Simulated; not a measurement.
# WH+ (septet): PBE0, B3LYP, BHLYP over a scan of the distance W1–H2, def2-TZVP, part 2 of 3

The steps go on from the part before.

## (12) PBE0, 6.877 Å

in.yaml

```yaml
crystal:
  periodic: [false, false, false]
  atoms:
    - {symbol: W, position_ang: [0.000000, 0.000000, 0.000000]}
    - {symbol: H, position_ang: [0.000000, 0.000000, 6.877000]}
basis:
  gaussian: {orbitals: def2-TZVP}
total_charge: 1
magnetization: {spin_polarized: true, initial_magnetization: 6}
hamiltonian: {xc: {name: PBE0}}
output: {forces: true, orbitals: {seedname: orbitals}}
```

Launch:

```console
$ dft run in.yaml --threads 1 --pin off --events-out ev --progress --plain --max-ram 2393MiB
```

What it wrote, cut to the lines that bear on the results:

```text
Functional definition: PBE0
  name "PBE0"
  cite "Adamo & Barone, J. Chem. Phys. 110, 6158 (1999) doi:10.1063/1.478522"
  cite "Perdew, Burke & Ernzerhof, Phys. Rev. Lett. 77, 3865 (1996) doi:10.1103/PhysRevLett.77.3865"
  parent pbe
[...]
420 factors; integrals over basis functions are off by at most 2.0e-4 eV
[...]
mean field -1826.95509743 eV, -67.1393614759 hartree, gradient 4.7e-11 eV, S^2 12.001262; 6 other end points of the search recorded, 0 dependent functions left out
[...]
reference -1826.95513900 eV, -67.1393630034 hartree; 10, 4 occupied and 36, 42 virtual orbitals, 420 factors
Total energy: -1826.95513900 eV, -67.1393630034 hartree
Atom 0 at     0.000000     0.000000     0.000000 Å, force     0.000000    -0.000000    -0.005185 eV/Å
Atom 1 at     0.000000     0.000000     6.877000 Å, force     0.000000     0.000000     0.005185 eV/Å
Dipole moment:    -0.000000     0.000000     0.107834 e Å
```

Run time: 28 s. Hardware: 1 thread of Arm Neoverse N1, shared host.

From the report: ⟨S²⟩ of the determinant 12.001 (pure septet: 12.00).

From 2.059 Å: +13.1 kcal/mol.

## (13) B3LYP, 1.629 Å

in.yaml

```yaml
crystal:
  periodic: [false, false, false]
  atoms:
    - {symbol: W, position_ang: [0.000000, 0.000000, 0.000000]}
    - {symbol: H, position_ang: [0.000000, 0.000000, 1.629000]}
basis:
  gaussian: {orbitals: def2-TZVP}
total_charge: 1
magnetization: {spin_polarized: true, initial_magnetization: 6}
hamiltonian: {xc: {name: B3LYP}}
```

Same command.

What it wrote, cut to the lines that bear on the results:

```text
Functional definition: B3LYP
  name "B3LYP"
  cite "Stephens, Devlin, Chabalowski & Frisch, J. Phys. Chem. 98, 11623 (1994) doi:10.1021/j100096a001"
  cite "Becke, Phys. Rev. A 38, 3098 (1988) doi:10.1103/PhysRevA.38.3098"
  cite "Lee, Yang & Parr, Phys. Rev. B 37, 785 (1988) doi:10.1103/PhysRevB.37.785"
  cite "Vosko, Wilk & Nusair, Can. J. Phys. 58, 1200 (1980) doi:10.1139/p80-159"
[...]
437 factors; their error is unknown
[...]
mean field -1827.25341659 eV, -67.1503245029 hartree, gradient 2.8e-5 eV, S^2 12.000518; 0 other end points of the search recorded, 0 dependent functions left out
reference -1827.25361055 eV, -67.1503316308 hartree; 10, 4 occupied and 36, 42 virtual orbitals, 437 factors
Total energy: -1827.25361055 eV, -67.1503316308 hartree
```

Run time: 1.7 s. Hardware: 1 thread of Arm Neoverse N1, shared host.

From the report: ⟨S²⟩ of the determinant 12.001 (pure septet: 12.00).

## (14) B3LYP, 1.821 Å

Edit in.yaml of step 13 so:

```diff
@@ -4,3 +4,3 @@
     - {symbol: W, position_ang: [0.000000, 0.000000, 0.000000]}
-    - {symbol: H, position_ang: [0.000000, 0.000000, 1.629000]}
+    - {symbol: H, position_ang: [0.000000, 0.000000, 1.821000]}
 basis:
```

Same command.

What it wrote, cut to the lines that bear on the results:

```text
Functional definition: B3LYP
  name "B3LYP"
  cite "Stephens, Devlin, Chabalowski & Frisch, J. Phys. Chem. 98, 11623 (1994) doi:10.1021/j100096a001"
  cite "Becke, Phys. Rev. A 38, 3098 (1988) doi:10.1103/PhysRevA.38.3098"
  cite "Lee, Yang & Parr, Phys. Rev. B 37, 785 (1988) doi:10.1103/PhysRevB.37.785"
  cite "Vosko, Wilk & Nusair, Can. J. Phys. 58, 1200 (1980) doi:10.1139/p80-159"
[...]
437 factors; their error is unknown
[...]
mean field -1827.78980428 eV, -67.1700363868 hartree, gradient 4.8e-6 eV, S^2 12.000516; 0 other end points of the search recorded, 0 dependent functions left out
reference -1827.78999958 eV, -67.1700435641 hartree; 10, 4 occupied and 36, 42 virtual orbitals, 437 factors
Total energy: -1827.78999958 eV, -67.1700435641 hartree
```

Wall time 1.8 s (1 thread of Arm Neoverse N1, shared host).

From the report: ⟨S²⟩ of the determinant 12.001 (pure septet: 12.00).

## (15) B3LYP, 2.059 Å

Edit in.yaml of step 14 so:

```diff
@@ -4,3 +4,3 @@
     - {symbol: W, position_ang: [0.000000, 0.000000, 0.000000]}
-    - {symbol: H, position_ang: [0.000000, 0.000000, 1.821000]}
+    - {symbol: H, position_ang: [0.000000, 0.000000, 2.059000]}
 basis:
```

Launched as before.

What it wrote, cut to the lines that bear on the results:

```text
Functional definition: B3LYP
  name "B3LYP"
  cite "Stephens, Devlin, Chabalowski & Frisch, J. Phys. Chem. 98, 11623 (1994) doi:10.1021/j100096a001"
  cite "Becke, Phys. Rev. A 38, 3098 (1988) doi:10.1103/PhysRevA.38.3098"
  cite "Lee, Yang & Parr, Phys. Rev. B 37, 785 (1988) doi:10.1103/PhysRevB.37.785"
  cite "Vosko, Wilk & Nusair, Can. J. Phys. 58, 1200 (1980) doi:10.1139/p80-159"
[...]
437 factors; their error is unknown
[...]
mean field -1827.97207028 eV, -67.1767345388 hartree, gradient 2.6e-5 eV, S^2 12.000527; 2 other end points of the search recorded, 0 dependent functions left out
reference -1827.97226858 eV, -67.1767418264 hartree; 10, 4 occupied and 36, 42 virtual orbitals, 437 factors
Total energy: -1827.97226858 eV, -67.1767418264 hartree
```

Run time: 2.3 s. Hardware: 1 thread of Arm Neoverse N1, shared host.

From the report: ⟨S²⟩ of the determinant 12.001 (pure septet: 12.00).

## (16) B3LYP, 2.209 Å

Edit in.yaml of step 15 so:

```diff
@@ -4,3 +4,3 @@
     - {symbol: W, position_ang: [0.000000, 0.000000, 0.000000]}
-    - {symbol: H, position_ang: [0.000000, 0.000000, 2.059000]}
+    - {symbol: H, position_ang: [0.000000, 0.000000, 2.209000]}
 basis:
```

Launched as before.

What it wrote, cut to the lines that bear on the results:

```text
Functional definition: B3LYP
  name "B3LYP"
  cite "Stephens, Devlin, Chabalowski & Frisch, J. Phys. Chem. 98, 11623 (1994) doi:10.1021/j100096a001"
  cite "Becke, Phys. Rev. A 38, 3098 (1988) doi:10.1103/PhysRevA.38.3098"
  cite "Lee, Yang & Parr, Phys. Rev. B 37, 785 (1988) doi:10.1103/PhysRevB.37.785"
  cite "Vosko, Wilk & Nusair, Can. J. Phys. 58, 1200 (1980) doi:10.1139/p80-159"
[...]
437 factors; their error is unknown
[...]
mean field -1827.95938377 eV, -67.1762683184 hartree, gradient 4.4e-6 eV, S^2 12.000537; 4 other end points of the search recorded, 0 dependent functions left out
reference -1827.95958412 eV, -67.1762756810 hartree; 10, 4 occupied and 36, 42 virtual orbitals, 437 factors
Total energy: -1827.95958412 eV, -67.1762756810 hartree
```

It took 2.5 s on 1 thread of Arm Neoverse N1, shared host.

From the report: ⟨S²⟩ of the determinant 12.001 (pure septet: 12.00).

From 2.059 Å: +0.3 kcal/mol.

## (17) B3LYP, 2.495 Å

Edit in.yaml of step 16 so:

```diff
@@ -4,3 +4,3 @@
     - {symbol: W, position_ang: [0.000000, 0.000000, 0.000000]}
-    - {symbol: H, position_ang: [0.000000, 0.000000, 2.209000]}
+    - {symbol: H, position_ang: [0.000000, 0.000000, 2.495000]}
 basis:
```

Same command.

What it wrote, cut to the lines that bear on the results:

```text
Functional definition: B3LYP
  name "B3LYP"
  cite "Stephens, Devlin, Chabalowski & Frisch, J. Phys. Chem. 98, 11623 (1994) doi:10.1021/j100096a001"
  cite "Becke, Phys. Rev. A 38, 3098 (1988) doi:10.1103/PhysRevA.38.3098"
  cite "Lee, Yang & Parr, Phys. Rev. B 37, 785 (1988) doi:10.1103/PhysRevB.37.785"
  cite "Vosko, Wilk & Nusair, Can. J. Phys. 58, 1200 (1980) doi:10.1139/p80-159"
[...]
437 factors; their error is unknown
[...]
mean field -1827.84361271 eV, -67.1720138103 hartree, gradient 1.4e-5 eV, S^2 12.000560; 2 other end points of the search recorded, 0 dependent functions left out
reference -1827.84381797 eV, -67.1720213533 hartree; 10, 4 occupied and 36, 42 virtual orbitals, 437 factors
Total energy: -1827.84381797 eV, -67.1720213533 hartree
```

It took 4.8 s on 1 thread of Arm Neoverse N1, shared host.

From the report: ⟨S²⟩ of the determinant 12.001 (pure septet: 12.00).

From 2.059 Å: +3.0 kcal/mol.

## (18) B3LYP, 2.835 Å

Edit in.yaml of step 17 so:

```diff
@@ -4,3 +4,3 @@
     - {symbol: W, position_ang: [0.000000, 0.000000, 0.000000]}
-    - {symbol: H, position_ang: [0.000000, 0.000000, 2.495000]}
+    - {symbol: H, position_ang: [0.000000, 0.000000, 2.835000]}
 basis:
```

Launched as before.

What it wrote, cut to the lines that bear on the results:

```text
Functional definition: B3LYP
  name "B3LYP"
  cite "Stephens, Devlin, Chabalowski & Frisch, J. Phys. Chem. 98, 11623 (1994) doi:10.1021/j100096a001"
  cite "Becke, Phys. Rev. A 38, 3098 (1988) doi:10.1103/PhysRevA.38.3098"
  cite "Lee, Yang & Parr, Phys. Rev. B 37, 785 (1988) doi:10.1103/PhysRevB.37.785"
  cite "Vosko, Wilk & Nusair, Can. J. Phys. 58, 1200 (1980) doi:10.1139/p80-159"
[...]
437 factors; their error is unknown
[...]
mean field -1827.70661320 eV, -67.1669791709 hartree, gradient 5.0e-6 eV, S^2 12.000589; 2 other end points of the search recorded, 0 dependent functions left out
reference -1827.70682738 eV, -67.1669870421 hartree; 10, 4 occupied and 36, 42 virtual orbitals, 437 factors
Total energy: -1827.70682738 eV, -67.1669870421 hartree
```

Wall time 6 s (1 thread of Arm Neoverse N1, shared host).

From the report: ⟨S²⟩ of the determinant 12.001 (pure septet: 12.00).

From 2.059 Å: +6.1 kcal/mol.

## (19) B3LYP, 3.300 Å

Edit in.yaml of step 18 so:

```diff
@@ -4,3 +4,3 @@
     - {symbol: W, position_ang: [0.000000, 0.000000, 0.000000]}
-    - {symbol: H, position_ang: [0.000000, 0.000000, 2.835000]}
+    - {symbol: H, position_ang: [0.000000, 0.000000, 3.300000]}
 basis:
```

Launched as before.

What it wrote, cut to the lines that bear on the results:

```text
Functional definition: B3LYP
  name "B3LYP"
  cite "Stephens, Devlin, Chabalowski & Frisch, J. Phys. Chem. 98, 11623 (1994) doi:10.1021/j100096a001"
  cite "Becke, Phys. Rev. A 38, 3098 (1988) doi:10.1103/PhysRevA.38.3098"
  cite "Lee, Yang & Parr, Phys. Rev. B 37, 785 (1988) doi:10.1103/PhysRevB.37.785"
  cite "Vosko, Wilk & Nusair, Can. J. Phys. 58, 1200 (1980) doi:10.1139/p80-159"
[...]
437 factors; their error is unknown
[...]
mean field -1827.62040899 eV, -67.1638112249 hartree, gradient 5.7e-6 eV, S^2 12.000553; 6 other end points of the search recorded, 0 dependent functions left out
reference -1827.62062599 eV, -67.1638191992 hartree; 10, 4 occupied and 36, 42 virtual orbitals, 437 factors
Total energy: -1827.62062599 eV, -67.1638191992 hartree
```

It took 9 s on 1 thread of Arm Neoverse N1, shared host.

From the report: ⟨S²⟩ of the determinant 12.001 (pure septet: 12.00).

From 2.059 Å: +8.1 kcal/mol.

## (20) B3LYP, 3.835 Å

Edit in.yaml of step 19 so:

```diff
@@ -4,3 +4,3 @@
     - {symbol: W, position_ang: [0.000000, 0.000000, 0.000000]}
-    - {symbol: H, position_ang: [0.000000, 0.000000, 3.300000]}
+    - {symbol: H, position_ang: [0.000000, 0.000000, 3.835000]}
 basis:
```

Same command.

What it wrote, cut to the lines that bear on the results:

```text
Functional definition: B3LYP
  name "B3LYP"
  cite "Stephens, Devlin, Chabalowski & Frisch, J. Phys. Chem. 98, 11623 (1994) doi:10.1021/j100096a001"
  cite "Becke, Phys. Rev. A 38, 3098 (1988) doi:10.1103/PhysRevA.38.3098"
  cite "Lee, Yang & Parr, Phys. Rev. B 37, 785 (1988) doi:10.1103/PhysRevB.37.785"
  cite "Vosko, Wilk & Nusair, Can. J. Phys. 58, 1200 (1980) doi:10.1139/p80-159"
[...]
437 factors; their error is unknown
[...]
mean field -1827.59167819 eV, -67.1627553875 hartree, gradient 7.6e-6 eV, S^2 12.000568; 6 other end points of the search recorded, 0 dependent functions left out
reference -1827.59189494 eV, -67.1627633529 hartree; 10, 4 occupied and 36, 42 virtual orbitals, 437 factors
Total energy: -1827.59189494 eV, -67.1627633529 hartree
```

Wall time 12 s (1 thread of Arm Neoverse N1, shared host).

From the report: ⟨S²⟩ of the determinant 12.001 (pure septet: 12.00).

From 2.059 Å: +8.8 kcal/mol.

## (21) B3LYP, 4.556 Å

Edit in.yaml of step 20 so:

```diff
@@ -4,3 +4,3 @@
     - {symbol: W, position_ang: [0.000000, 0.000000, 0.000000]}
-    - {symbol: H, position_ang: [0.000000, 0.000000, 3.835000]}
+    - {symbol: H, position_ang: [0.000000, 0.000000, 4.556000]}
 basis:
```

Same command.

What it wrote, cut to the lines that bear on the results:

```text
Functional definition: B3LYP
  name "B3LYP"
  cite "Stephens, Devlin, Chabalowski & Frisch, J. Phys. Chem. 98, 11623 (1994) doi:10.1021/j100096a001"
  cite "Becke, Phys. Rev. A 38, 3098 (1988) doi:10.1103/PhysRevA.38.3098"
  cite "Lee, Yang & Parr, Phys. Rev. B 37, 785 (1988) doi:10.1103/PhysRevB.37.785"
  cite "Vosko, Wilk & Nusair, Can. J. Phys. 58, 1200 (1980) doi:10.1139/p80-159"
[...]
437 factors; their error is unknown
[...]
mean field -1827.57467671 eV, -67.1621305943 hartree, gradient 4.8e-6 eV, S^2 12.000575; 5 other end points of the search recorded, 0 dependent functions left out
reference -1827.57490142 eV, -67.1621388523 hartree; 10, 4 occupied and 36, 42 virtual orbitals, 437 factors
Total energy: -1827.57490142 eV, -67.1621388523 hartree
```

Run time: 13 s. Hardware: 1 thread of Arm Neoverse N1, shared host.

From the report: ⟨S²⟩ of the determinant 12.001 (pure septet: 12.00).

From 2.059 Å: +9.2 kcal/mol.

## (22) B3LYP, 5.679 Å

Edit in.yaml of step 21 so:

```diff
@@ -4,3 +4,3 @@
     - {symbol: W, position_ang: [0.000000, 0.000000, 0.000000]}
-    - {symbol: H, position_ang: [0.000000, 0.000000, 4.556000]}
+    - {symbol: H, position_ang: [0.000000, 0.000000, 5.679000]}
 basis:
```

The command is unchanged.

What it wrote, cut to the lines that bear on the results:

```text
Functional definition: B3LYP
  name "B3LYP"
  cite "Stephens, Devlin, Chabalowski & Frisch, J. Phys. Chem. 98, 11623 (1994) doi:10.1021/j100096a001"
  cite "Becke, Phys. Rev. A 38, 3098 (1988) doi:10.1103/PhysRevA.38.3098"
  cite "Lee, Yang & Parr, Phys. Rev. B 37, 785 (1988) doi:10.1103/PhysRevB.37.785"
  cite "Vosko, Wilk & Nusair, Can. J. Phys. 58, 1200 (1980) doi:10.1139/p80-159"
[...]
437 factors; their error is unknown
[...]
mean field -1827.57168509 eV, -67.1620206543 hartree, gradient 2.1e-6 eV, S^2 12.000572; 6 other end points of the search recorded, 0 dependent functions left out
reference -1827.57192537 eV, -67.1620294845 hartree; 10, 4 occupied and 36, 42 virtual orbitals, 437 factors
Total energy: -1827.57192537 eV, -67.1620294845 hartree
```

Wall time 15 s (1 thread of Arm Neoverse N1, shared host).

From the report: ⟨S²⟩ of the determinant 12.001 (pure septet: 12.00).

From 2.059 Å: +9.2 kcal/mol.

## (23) B3LYP, 6.877 Å

Edit in.yaml of step 22 so:

```diff
@@ -4,3 +4,3 @@
     - {symbol: W, position_ang: [0.000000, 0.000000, 0.000000]}
-    - {symbol: H, position_ang: [0.000000, 0.000000, 5.679000]}
+    - {symbol: H, position_ang: [0.000000, 0.000000, 6.877000]}
 basis:
```

Same command.

What it wrote, cut to the lines that bear on the results:

```text
Functional definition: B3LYP
  name "B3LYP"
  cite "Stephens, Devlin, Chabalowski & Frisch, J. Phys. Chem. 98, 11623 (1994) doi:10.1021/j100096a001"
  cite "Becke, Phys. Rev. A 38, 3098 (1988) doi:10.1103/PhysRevA.38.3098"
  cite "Lee, Yang & Parr, Phys. Rev. B 37, 785 (1988) doi:10.1103/PhysRevB.37.785"
  cite "Vosko, Wilk & Nusair, Can. J. Phys. 58, 1200 (1980) doi:10.1139/p80-159"
[...]
437 factors; their error is unknown
[...]
mean field -1827.58284695 eV, -67.1624308451 hartree, gradient 5.1e-6 eV, S^2 12.000567; 6 other end points of the search recorded, 0 dependent functions left out
reference -1827.58310893 eV, -67.1624404727 hartree; 10, 4 occupied and 36, 42 virtual orbitals, 437 factors
Total energy: -1827.58310893 eV, -67.1624404727 hartree
```

Run time: 21 s. Hardware: 1 thread of Arm Neoverse N1, shared host.

From the report: ⟨S²⟩ of the determinant 12.001 (pure septet: 12.00).

From 2.059 Å: +9.0 kcal/mol.

## (24) BHLYP, 1.629 Å

in.yaml

```yaml
crystal:
  periodic: [false, false, false]
  atoms:
    - {symbol: W, position_ang: [0.000000, 0.000000, 0.000000]}
    - {symbol: H, position_ang: [0.000000, 0.000000, 1.629000]}
basis:
  gaussian: {orbitals: def2-TZVP}
total_charge: 1
magnetization: {spin_polarized: true, initial_magnetization: 6}
hamiltonian: {xc: {name: BHLYP}}
```

Launched as before.

What it wrote, cut to the lines that bear on the results:

```text
Functional definition: BHLYP
  name "BHLYP"
  cite "Becke, J. Chem. Phys. 98, 1372 (1993) doi:10.1063/1.464304"
  cite "Becke, Phys. Rev. A 38, 3098 (1988) doi:10.1103/PhysRevA.38.3098"
  cite "Lee, Yang & Parr, Phys. Rev. B 37, 785 (1988) doi:10.1103/PhysRevB.37.785"
[...]
507 factors; their error is unknown
[...]
mean field -1823.60166653 eV, -67.0161251634 hartree, gradient 1.1e-5 eV, S^2 12.001021; 0 other end points of the search recorded, 0 dependent functions left out
reference -1823.60179710 eV, -67.0161299619 hartree; 10, 4 occupied and 36, 42 virtual orbitals, 507 factors
Total energy: -1823.60179710 eV, -67.0161299619 hartree
```

It took 1.8 s on 1 thread of Arm Neoverse N1, shared host.

From the report: ⟨S²⟩ of the determinant 12.001 (pure septet: 12.00).

(Part 2 of 3 ends here.)
